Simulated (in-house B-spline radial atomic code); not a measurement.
# Lr⁴⁸⁺: ionisation energy by several methods

Wanted: one ionisation energy, Lr⁴⁸⁺ to configuration [Kr] 4d10 4f8, up the ladder of functionals.

Method: non-relativistic, several functionals, spin-polarised, exact exchange averaged over the configuration; spherical all-electron atom at the radial basis limit. Code: in-house B-spline radial atomic code version 1.

## (1) The atom as given

- element: lawrencium (Z = 103)
- charge: +48
- electrons: 55
- configuration: [Kr] 4d10 4f9
- nucleus: point

Outer shells as boxes (Hund's rule):

[Kr] 4d10 4f9
```
[Kr] core
4d [↑↓][↑↓][↑↓][↑↓][↑↓]
4f [↑↓][↑↓][↑ ][↑ ][↑ ][↑ ][↑ ]
```

Where spins are not typed, each open shell is filled with up spins first.

## (2) M06-2X

Settings of the run:

```ini
Z = 103
electrons = 55.0
configuration = [Kr] 4d10 4f9
hamiltonian = nr
method = m062x
spin_polarised = True
exact_exchange = averaged over the configuration
```

Run with:

```console
$ python run_scf.py task.json out
```

One command runs all members of the session, one after another, from task.json.

Main fields of the result record, rounded:

```text
status: converged
scf [iteration, energy, orbital gradient]:
  - [1, -32153.4102907, 0.43]
  - [2, -32153.4261973, 0.00611]
  - [3, -32153.4262566, 0.00256]
  - [4, -32153.4262642, 0.00111]
  - [5, -32153.4262652, 0.000157]
  - [6, -32153.4262653, 1.32e-05]
  - [7, -32153.4262653, 1.27e-07]
energy [hartree]: {"total": -32153.4262653, "kinetic": 32149.4665319, "nuclear": -71869.4528025, "coulomb": 8008.13145486, "exact_exchange": -234.922737456, "xc": -206.648712106}
orbitals [hartree, bohr; first row names the columns]:
  - ["name", "occ", "eps", "<r>", "<r^2>", "<1/r>", "r_max", "density_at_nucleus", "spin_orbit_zeta"]
  - ["1s up", 1.0, -4756.6918, 0.014673, 0.00028754, 102.42, 0.0097439, 344040.0, "-"]
  - ["1s down", 1.0, -4756.6925, 0.014673, 0.00028754, 102.42, 0.0097439, 344040.0, "-"]
  - ["2s up", 1.0, -908.56897, 0.061133, 0.0043747, 24.411, 0.052565, 39052.0, "-"]
  - ["2s down", 1.0, -908.5194, 0.061127, 0.0043737, 24.414, 0.052563, 39059.0, "-"]
  - ["2p up", 3.0, -884.8743, 0.051466, 0.0032007, 24.471, 0.04059, "-", 107.62]
  - ["2p down", 3.0, -884.84336, 0.051461, 0.0031999, 24.473, 0.040589, "-", 107.64]
  - ["3s up", 1.0, -292.42499, 0.15018, 0.025655, 9.7613, 0.14077, 9326.3, "-"]
  - ["3s down", 1.0, -291.99254, 0.15012, 0.025633, 9.7658, 0.14072, 9335.0, "-"]
  - ["3p up", 3.0, -280.59638, 0.14193, 0.023245, 9.7369, 0.13149, "-", 25.19]
  - ["3p down", 3.0, -280.11888, 0.14184, 0.023213, 9.7439, 0.13142, "-", 25.229]
  - ["3d up", 5.0, -258.44931, 0.1224, 0.017381, 9.6887, 0.10188, "-", 4.285]
  - ["3d down", 5.0, -257.93854, 0.1222, 0.017323, 9.7016, 0.10176, "-", 4.2996]
  - ["4s up", 1.0, -126.37804, 0.30352, 0.10334, 4.7149, 0.2963, 2867.5, "-"]
  - ["4s down", 1.0, -125.90868, 0.30392, 0.1036, 4.7058, 0.29652, 2855.2, "-"]
  - ["4p up", 3.0, -120.70757, 0.29953, 0.10134, 4.6646, 0.29118, "-", 7.5966]
  - ["4p down", 3.0, -120.20304, 0.29998, 0.10163, 4.6543, 0.29139, "-", 7.5577]
  - ["4d up", 5.0, -110.18153, 0.28855, 0.09512, 4.5585, 0.2755, "-", 1.2296]
  - ["4d down", 5.0, -109.53566, 0.28918, 0.095508, 4.5438, 0.27569, "-", 1.2188]
  - ["4f up", 7.0, -95.933455, 0.2632, 0.078758, 4.3862, 0.2243, "-", 0.29247]
  - ["4f down", 2.0, -95.441889, 0.26371, 0.079101, 4.3797, 0.22466, "-", 0.29158]
sum_r [bohr^k]: {"-1": 697.7617, "1": 10.49944, "2": 2.871191}
density_at_nucleus [bohr^-3]: 790578.6
spin_density_at_nucleus [bohr^-3]: -3.0006
mass_velocity [hartree]: -9745.474
darwin [hartree]: 6811.344
radius_at_0.001 [bohr]: 0.8712
radius_enclosing_fraction [bohr]: {"0.5": 0.1686, "0.9": 0.365, "0.99": 0.5143}
slater [hartree]:
  F0(4d up,4d up): 3.1081
  F2(4d up,4d up): 1.5898
  F4(4d up,4d up): 1.0822
  F0(4d up,4d down): 3.1047
  F2(4d up,4d down): 1.589
  F4(4d up,4d down): 1.0816
  F0(4d up,4f up): 3.2275
  F2(4d up,4f up): 1.6017
  F4(4d up,4f up): 1.0361
  G1(4d up,4f up): 1.5927
  G3(4d up,4f up): 1.1123
  G5(4d up,4f up): 0.82123
  F0(4d up,4f down): 3.2249
  F2(4d up,4f down): 1.6007
  F4(4d up,4f down): 1.0356
  F0(4d down,4d down): 3.1013
  F2(4d down,4d down): 1.5882
  F4(4d down,4d down): 1.081
  F0(4d down,4f up): 3.2239
  F2(4d down,4f up): 1.6005
  F4(4d down,4f up): 1.0353
  F0(4d down,4f down): 3.2212
  F2(4d down,4f down): 1.5995
  F4(4d down,4f down): 1.0348
  G1(4d down,4f down): 1.5952
  G3(4d down,4f down): 1.1125
  G5(4d down,4f down): 0.82089
  F0(4f up,4f up): 3.4361
  F2(4f up,4f up): 1.8431
  F4(4f up,4f up): 1.2088
  F6(4f up,4f up): 0.88639
  F0(4f up,4f down): 3.4328
  F2(4f up,4f down): 1.8406
  F4(4f up,4f down): 1.2069
  F6(4f up,4f down): 0.885
  F0(4f down,4f down): 3.4295
  F2(4f down,4f down): 1.8381
  F4(4f down,4f down): 1.2052
  F6(4f down,4f down): 0.88362
ionisation_energy [hartree]: 96.0746781
```

Wall time 0.69 s (1 thread, shared host).

The run also solves the next ion with the same method; the record keeps the difference, ionisation_energy. radius_at_0.001 is where the density falls to 0.001 electrons per bohr³. Meta-GGA runs start from a PBE run whose iterations are not counted.

Radial density 4πr²n(r) and radial functions P(r) = rR(r):

| r (bohr) | 4πr²n | 4d down | 4f down |
| --- | --- | --- | --- |
| 0.00101 | 8.232 | 0.0000 | 0.0000 |
| 0.00146 | 15.68 | 0.0001 | 0.0000 |
| 0.00210 | 28.44 | 0.0004 | 0.0000 |
| 0.00303 | 48.90 | 0.0011 | 0.0000 |
| 0.00437 | 77.34 | 0.0030 | 0.0000 |
| 0.00630 | 108.8 | 0.0085 | 0.0001 |
| 0.00909 | 130.9 | 0.0233 | 0.0005 |
| 0.0131 | 132.2 | 0.0609 | 0.0018 |
| 0.0189 | 125.3 | 0.1502 | 0.0068 |
| 0.0273 | 147.4 | 0.3406 | 0.0244 |
| 0.0394 | 189.7 | 0.6787 | 0.0797 |
| 0.0568 | 183.8 | 1.1132 | 0.2321 |
| 0.0819 | 171.5 | 1.3267 | 0.5812 |
| 0.118 | 187.1 | 0.7456 | 1.1893 |
| 0.170 | 128.4 | -0.7613 | 1.8672 |
| 0.246 | 124.5 | -2.0435 | 2.0684 |
| 0.354 | 78.93 | -1.7580 | 1.4423 |
| 0.511 | 10.08 | -0.6379 | 0.5332 |
| 0.737 | 0.1551 | -0.0791 | 0.0788 |
| 1.06 | 0.0001480 | -0.0022 | 0.0031 |

Clear maxima of the radial density (full grid of the record): 0.011, 0.047, 0.12, 0.25 bohr.

## (3) LC-ωPBE

Changes to the settings of step 2:

```diff
@@ -4,3 +4,3 @@
 hamiltonian = nr
-method = m062x
+method = lc_wpbe
 spin_polarised = True
```

From the record:

```text
status: converged
scf [iteration, energy, orbital gradient]:
  - [1, -31932.6242674, 9.19]
  - [2, -32128.3830216, 2.56]
  - [3, -32146.5809717, 0.874]
  - [4, -32148.9297163, 0.295]
  - [5, -32149.2199506, 0.0953]
  - [6, -32149.2524922, 0.00129]
  - [7, -32149.2524968, 1.8e-05]
  - [8, -32149.2524968, 7.03e-07]
energy [hartree]: {"total": -32149.2524968, "kinetic": 32145.6470003, "nuclear": -71863.5527868, "coulomb": 8007.14522553, "exact_exchange": -12.0158096766, "xc": -426.476126099}
orbitals [hartree, bohr; first row names the columns]:
  - ["name", "occ", "eps", "<r>"]
  - ["1s up", 1.0, -4743.2466, 0.014669]
  - ["1s down", 1.0, -4743.2473, 0.014669]
  - ["2s up", 1.0, -903.29756, 0.061116]
  - ["2s down", 1.0, -903.26872, 0.061112]
  - ["2p up", 3.0, -879.52075, 0.051468]
  - ["2p down", 3.0, -879.50457, 0.051465]
  - ["3s up", 1.0, -289.86676, 0.1501]
  - ["3s down", 1.0, -289.41774, 0.15]
  - ["3p up", 3.0, -278.09149, 0.14189]
  - ["3p down", 3.0, -277.68888, 0.14178]
  - ["3d up", 5.0, -256.19911, 0.12236]
  - ["3d down", 5.0, -255.91843, 0.12223]
  - ["4s up", 1.0, -125.28141, 0.30335]
  - ["4s down", 1.0, -124.92469, 0.30373]
  - ["4p up", 3.0, -119.64003, 0.29958]
  - ["4p down", 3.0, -119.27494, 0.3]
  - ["4d up", 5.0, -109.22961, 0.2888]
  - ["4d down", 5.0, -108.83032, 0.28936]
  - ["4f up", 7.0, -95.192572, 0.26339]
  - ["4f down", 2.0, -94.691772, 0.26403]
sum_r [bohr^k]: {"-1": 697.7044, "1": 10.50278, "2": 2.873118}
ionisation_energy [hartree]: 95.9855322
```

It took 1 s on 1 thread, shared host.

## (4) r2SCAN0

Changes to the settings of step 3:

```diff
@@ -4,3 +4,3 @@
 hamiltonian = nr
-method = lc_wpbe
+method = r2scan0
 spin_polarised = True
```

From the record:

```text
status: converged
scf [iteration, energy, orbital gradient]:
  - [1, -32150.925121, 0.235]
  - [2, -32150.936513, 0.004]
  - [3, -32150.9365223, 0.00184]
  - [4, -32150.9365237, 0.000867]
  - [5, -32150.9365241, 5.95e-05]
  - [6, -32150.9365241, 1.27e-05]
  - [7, -32150.9365241, 2.05e-07]
energy [hartree]: {"total": -32150.9365241, "kinetic": 32147.4566043, "nuclear": -71865.4327737, "coulomb": 8006.92151603, "exact_exchange": -108.765945548, "xc": -331.115925199}
orbitals [hartree, bohr; first row names the columns]:
  - ["name", "occ", "eps", "<r>"]
  - ["1s up", 1.0, -4753.2104, 0.01467]
  - ["1s down", 1.0, -4753.2113, 0.01467]
  - ["2s up", 1.0, -907.73454, 0.061111]
  - ["2s down", 1.0, -907.69992, 0.061106]
  - ["2p up", 3.0, -883.4501, 0.051482]
  - ["2p down", 3.0, -883.42689, 0.051478]
  - ["3s up", 1.0, -292.0201, 0.15002]
  - ["3s down", 1.0, -291.343, 0.14987]
  - ["3p up", 3.0, -280.00706, 0.14189]
  - ["3p down", 3.0, -279.37547, 0.14171]
  - ["3d up", 5.0, -257.74528, 0.12244]
  - ["3d down", 5.0, -257.24674, 0.12221]
  - ["4s up", 1.0, -126.29971, 0.30287]
  - ["4s down", 1.0, -125.80495, 0.30345]
  - ["4p up", 3.0, -120.50509, 0.29924]
  - ["4p down", 3.0, -119.97223, 0.29991]
  - ["4d up", 5.0, -109.84936, 0.28867]
  - ["4d down", 5.0, -109.19302, 0.28956]
  - ["4f up", 7.0, -95.543065, 0.2634]
  - ["4f down", 2.0, -94.850472, 0.26423]
sum_r [bohr^k]: {"-1": 697.7226, "1": 10.50155, "2": 2.871655}
ionisation_energy [hartree]: 95.9426447
```

Run time: 0.62 s. Hardware: 1 thread, shared host.

## (5) All methods side by side

| method | rung | total energy (hartree) | ΔSCF (eV) | −ε highest (eV) | ΔSCF less tabulated (eV) |
| --- | --- | --- | --- | --- | --- |
| M06-2X | global hybrid | -32153.4263 | 2614.33 | 2597.11 (4f down) | +144.33 |
| r2SCAN0 | global hybrid | -32150.9365 | 2610.73 | 2581.01 (4f down) | +140.73 |
| LC-ωPBE | range-separated hybrid | -32149.2525 | 2611.90 | 2576.69 (4f down) | +141.90 |

What this shows: The tabulated ionisation energy is 2470 ± 120 eV (tabulated theoretical; NIST Atomic Spectra Database). r2SCAN0 comes nearest (+140.73 eV) and M06-2X is farthest (+144.33 eV, 5.8 %). All methods miss on the same side by much the same amount, which points to something that they share. These runs lack relativity altogether, which can outweigh the gaps between the methods, so the nearest may be so by luck. These runs leave out relativity, which matters at this nuclear charge. Open shells are averaged (over orientations, and over spins where the run is restricted), while tables refer to the lowest levels.

What each method cost (CPU seconds, one thread, shared host; runs marked * also made radial tables):

| method | CPU time | miss (eV) |
| --- | --- | --- |
| r2SCAN0 | 0.62 s | +140.73 |
| M06-2X* | 0.69 s | +144.33 |
| LC-ωPBE | 1 s | +141.90 |
